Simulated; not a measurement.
# InAs (P6_3mc): cell relaxations under several functionals in Python

Aim: cell relaxations under several functionals, for InAs (P6_3mc), run from a script.

Program: an electronic-structure code, driven from Python. The levels of theory stand in the script. These are calculated values, not measurements.

### 1 The system

It takes space group P6_3mc (No. 186, hexagonal). The conventional cell has a = 4.311 Å, b = 4.311 Å, c = 7.089 Å, α = 90.00°, β = 90.00°, γ = 120.00°. In (site symmetry 3m) has 4 As at 2.64 to 2.65 Å as nearest neighbours. Around As (site symmetry 3m) lie 4 In at 2.64 to 2.65 Å.

No structure file is read: the coordinates are typed or built in the script.

### 2 Script

Contents of lattice.py:

```python
"""Relaxed cell of InAs under several functionals."""

import logging
import sys
import warnings

import dft as az
import numpy as np

logging.basicConfig(stream=sys.stdout, format="%(levelname)s:%(name)s:%(message)s")
logger = logging.getLogger("calc")
logger.setLevel(logging.INFO)

def edges_and_angles(cell):
    cell = np.asarray(cell)
    a, b, c = np.linalg.norm(cell, axis=1)
    cosines = cell[1] @ cell[2] / (b * c), cell[0] @ cell[2] / (a * c), cell[0] @ cell[1] / (a * b)
    return (a, b, c, *np.degrees(np.arccos(cosines)))

warnings.simplefilter("ignore", az.DeckWarning)

inas = (
    az.Lattice.of((4.3114, 0.0, 0.0), (-2.1557, 3.733782, 0.0), (0.0, 0.0, 7.088786))
    .atom("In", (2 / 3, 1 / 3, 0.500588))
    .atom("In", (1 / 3, 2 / 3, 0.000588))
    .atom("As", (2 / 3, 1 / 3, 0.874912))
    .atom("As", (1 / 3, 2 / 3, 0.374912))
)

calculation = (
    inas.calculation()
    .kpoints(6, 6, 4)
    .occupations("fermi_dirac", width=0.05)
    .relax(cell=True)
)

levels = [("pbesol", "none"), ("lda", "none"), ("blyp", "d3bj")]
logger.info("level            a       b       c    alpha   beta  gamma  V/atom  steps")
for name, dispersion in levels:
    seen = []
    run = calculation.functional(name, dispersion=dispersion).session().plan()
    res = run.execute(on_event=lambda e: seen.append(e) if e["event"] == "relax_step" else None)
    cell = res.lattice.cell_ang
    label = name if dispersion == "none" else f"{name}+{dispersion}"
    print("{:13s} {:7.4f} {:7.4f} {:7.4f} {:6.2f} {:6.2f} {:6.2f}".format(label, *edges_and_angles(cell)), f"{abs(np.linalg.det(cell)) / len(res.lattice.sites):7.3f} {len(seen):5d}")
```

### 3 What the engine is handed

The engine receives this input (first run):

```yaml
crystal:
  lattice:
    - [4.3114, 0.0, 0.0]
    - [-2.1557, 3.733782, 0.0]
    - [0.0, 0.0, 7.088786]
  atoms:
    - { symbol: In, position: [0.6666666666666666, 0.3333333333333333, 0.500588] }
    - { symbol: In, position: [0.3333333333333333, 0.6666666666666666, 0.000588] }
    - { symbol: As, position: [0.6666666666666666, 0.3333333333333333, 0.874912] }
    - { symbol: As, position: [0.3333333333333333, 0.6666666666666666, 0.374912] }
kpoints:
  mp_grid:
    grid: [6, 6, 4]
hamiltonian:
  xc: pbesol
  dispersion: none
scf:
  occupations:
    method: fermi_dirac
    width: 0.05
relax:
  cell: {}
```

### 4 The run

Started as:

```sh
$ python lattice.py
```

What it wrote:

```text
INFO:calc:level            a       b       c    alpha   beta  gamma  V/atom  steps
pbesol         4.2975  4.2975  7.0556  90.00  90.00 120.00  28.211     4
lda            4.2532  4.2532  6.9870  90.00  90.00 120.00  27.365     5
blyp+d3bj      4.3167  4.3167  7.1188  90.00  90.00 120.00  28.720     4
```

It took 73 s on 1 thread of Arm Neoverse V2, shared host; peak memory 0.47 GiB.

### 5 What changed from run to run

The engine's inputs for the other runs:

Run 2, against run 1:

```diff
@@ -15 +15 @@
-  xc: pbesol
+  xc: lda
```

Run 3, against run 1:

```diff
@@ -15,2 +15,2 @@
-  xc: pbesol
-  dispersion: none
+  xc: blyp
+  dispersion: d3bj
```

### 6 Run by run

From the records of these 3 runs:

```
run  functional  dispersion  energy (eV/atom)  final volume (Å³/atom)  SCF cycles in all  CPU time (s)
  1      pbesol        none        -5169.4019                   28.21                 23            22
  2         lda        none        -5115.6096                   27.37                 28            27
  3        blyp        d3bj        -5241.2637                   28.72                 22            22
```

Energies are free energies F = E - TS of the smeared occupations. Totals under unlike functionals or potentials can't be compared directly.

### 7 The relaxation of run 1, step by step

The steps of the relaxation:

```csv
step,E - E(step 1) (eV/cell),largest force component (eV/Å),pressure (GPa),volume (Å³)
1,0.0000,0.0055,-0.61,114.11
2,-0.0022,0.0015,0.32,112.20
3,-0.0028,0.0002,-0.01,112.85
4,-0.0025,0.0002,-0.01,112.85
```

Step 1 is the start. Step 4 repeats the geometry before it on a plane-wave basis chosen anew for that cell, so its energy need not be comparable with the rows above.

|  | before | after | change |
| --- | --- | --- | --- |
| a (Å) | 4.311 | 4.297 | -0.3 % |
| b (Å) | 4.311 | 4.297 | -0.3 % |
| c (Å) | 7.089 | 7.056 | -0.5 % |
| volume (Å³/atom) | 28.53 | 28.21 | -1.1 % |
| shortest distance (Å) | 2.644 | 2.635 | -0.3 % |
| space group (0.01 Å) | P6_3mc | P6_3mc | same |

Forces and stress were held to the start's 12 operations: a distortion of lower symmetry was not tested.

### 8 How the relaxation of run 3 went

The steps of the relaxation:

| step | E - E(step 1) (eV/cell) | largest force component (eV/Å) | pressure (GPa) | volume (Å³) |
| --- | --- | --- | --- | --- |
| 1 | 0.0000 | 0.0312 | 0.36 | 114.11 |
| 2 | -0.0007 | 0.0224 | -0.16 | 115.23 |
| 3 | -0.0010 | 0.0001 | 0.00 | 114.88 |
| 4 | -0.0012 | 0.0001 | 0.00 | 114.88 |

Step 1 is the start. Step 4 repeats the geometry before it on a plane-wave basis chosen anew for that cell, so its energy need not be comparable with the rows above.

|  | before | after | change |
| --- | --- | --- | --- |
| a (Å) | 4.311 | 4.317 | +0.1 % |
| b (Å) | 4.311 | 4.317 | +0.1 % |
| c (Å) | 7.089 | 7.119 | +0.4 % |
| volume (Å³/atom) | 28.53 | 28.72 | +0.7 % |
| shortest distance (Å) | 2.644 | 2.651 | +0.3 % |
| space group (0.01 Å) | P6_3mc | P6_3mc | same |

The run keeps the 12 symmetry operations of the start, so it could not have lowered the symmetry.

### 9 What came out

```
      quantity                                     value
 runs compared                                         3
relaxed volume  27.37 (lda) to 28.72 Å³/atom (blyp d3bj)
```

In words: From smallest to largest: LDA (27.37 Å³ an atom, -4.1 % against the start), PBEsol (28.21 Å³ an atom, -1.1 % against the start) and BLYP+D3BJ (28.72 Å³ an atom, +0.7 % against the start). The spread is 5.0 % in volume. In run 1, the volume shrank by 1.1 % over 2 moves, and the space group stayed P6_3mc. In run 3, over 2 moves the cell grew by 0.7 % in volume, and the space group stayed P6_3mc. The structure comes from a database of computed cells and needn't be a stable or known phase.
